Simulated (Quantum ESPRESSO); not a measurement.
A calculation with Quantum ESPRESSO 7.5 of YTl (ASE script, structure from a P1 CIF):

The input run.py:

```python
import numpy as np
from ase.calculators.espresso import Espresso, EspressoProfile
from ase.io import read

atoms = read('YTl.cif')

input_data = {
    'control': {'calculation': 'scf', 'prefix': 'pwscf', 'outdir': './tmp', 'tprnfor': True, 'tstress': True, 'disk_io': 'nowf'},
    'system': {'ecutwfc': 55.0, 'ecutrho': 440.0, 'nbnd': 19, 'occupations': 'smearing', 'smearing': 'fd', 'degauss': 0.00367493},
    'electrons': {'conv_thr': 4e-10, 'electron_maxstep': 120, 'mixing_beta': 0.5},
}
pseudopotentials = {'Y': 'Y_pbe_v1.uspp.F.UPF', 'Tl': 'Tl_pbe_v1.2.uspp.F.UPF'}
profile = EspressoProfile(command='pw.x', pseudo_dir='pseudo')
dft = Espresso(profile=profile, input_data=input_data, pseudopotentials=pseudopotentials, kpts=(7, 7, 7), koffset=(0, 0, 0))
atoms.calc = dft

print(f'energy {atoms.get_potential_energy():.8f} eV')
print('forces (eV/A)')
print(np.round(atoms.get_forces(), 6))
print('stress (eV/A^3, Voigt)')
print(np.round(atoms.get_stress(), 8))
print(f'Fermi level {dft.get_fermi_level():.4f} eV')
```

Contents of YTl.cif:

```cif
data_YTl
_cell_length_a 3.72619557
_cell_length_b 3.72329774
_cell_length_c 3.74624701
_cell_angle_alpha 90.66840996
_cell_angle_beta 90.70813505
_cell_angle_gamma 90.42671930
_space_group_name_H-M_alt 'P1'
_space_group_name_Hall 'P 1'
_space_group_IT_number 1
loop_
_space_group_symop_operation_xyz
'x,y,z'
loop_
_atom_site_label
_atom_site_type_symbol
_atom_site_symmetry_multiplicity
_atom_site_Wyckoff_symbol
_atom_site_fract_x
_atom_site_fract_y
_atom_site_fract_z
_atom_site_occupancy
Y1 Y 1 a 0.5076636500 0.5057277800 0.4897608300 1
Tl1 Tl 1 a 0.9923363500 0.9942722200 0.0102391700 1
```

Potentials or basis: SSSP 1.3 efficiency PBE.

The run is started by

```bash
$ OMP_NUM_THREADS=1 python run.py
```

Q: Write the same calculation in another form: native input, structure typed inline.

A: As run:

Contents of pw.in:

```
&CONTROL
  calculation = 'scf'
  prefix = 'pwscf'
  outdir = './tmp'
  pseudo_dir = './pseudo'
  tprnfor = .true.
  tstress = .true.
  disk_io = 'low'
/
&SYSTEM
  ibrav = 0
  nat = 2
  ntyp = 2
  ecutwfc = 55
  ecutrho = 440
  nbnd = 19
  occupations = 'smearing'
  smearing = 'fd'
  degauss = 0.00367493
/
&ELECTRONS
  conv_thr = 4d-10
  electron_maxstep = 120
  mixing_beta = 0.5
/
ATOMIC_SPECIES
Y     88.9058 Y_pbe_v1.uspp.F.UPF
Tl   204.3800 Tl_pbe_v1.2.uspp.F.UPF
CELL_PARAMETERS angstrom
   3.7260977200   -0.0139383100   -0.0231292000
  -0.0139383100    3.7232076700   -0.0218279600
  -0.0231292000   -0.0218279600    3.7461120200
ATOMIC_POSITIONS crystal
Y      0.5076636500    0.5057277800    0.4897608300
Tl     0.9923363500    0.9942722200    0.0102391700
K_POINTS automatic
7 7 7 0 0 0
```

Contents of pp_density.in:

```
&INPUTPP
  prefix = 'pwscf'
  outdir = './tmp'
  filplot = 'density.dat'
  plot_num = 0
/
&PLOT
  nfile = 1
  filepp(1) = 'density.dat'
  iflag = 3
  output_format = 6
  fileout = 'density.cube'
/
```

pp_potential.in

```
&INPUTPP
  prefix = 'pwscf'
  outdir = './tmp'
  filplot = 'potential.dat'
  plot_num = 11
/
&PLOT
  nfile = 1
  filepp(1) = 'potential.dat'
  iflag = 3
  output_format = 6
  fileout = 'potential.cube'
/
```

Potentials or basis: SSSP 1.3 efficiency PBE.

Run with:

```bash
$ OMP_NUM_THREADS=1 pw.x -in pw.in > pw.out
$ OMP_NUM_THREADS=1 pp.x -in pp_density.in > pp_density.out
$ OMP_NUM_THREADS=1 pp.x -in pp_potential.in > pp_potential.out
```

Both were run:

|  | ASE script, structure from a P1 CIF | native input, structure typed inline |
| --- | --- | --- |
| Pressure | 3.4 GPa | 3.4 GPa |
| Largest force | 0.247 eV/Å | 0.247 eV/Å |
| Band gap on the k mesh | none (metal or under the smearing width) | none (metal or under the smearing width) |

Keys that steer only the numerical path or the files written may differ.

Run times: two timed runs behind this (PBE single point; inputs of 2 atoms) took 93 s of wall time each, on one thread of Intel Xeon Platinum 8488C (Sapphire Rapids). The hosts were shared, so the times are rough.
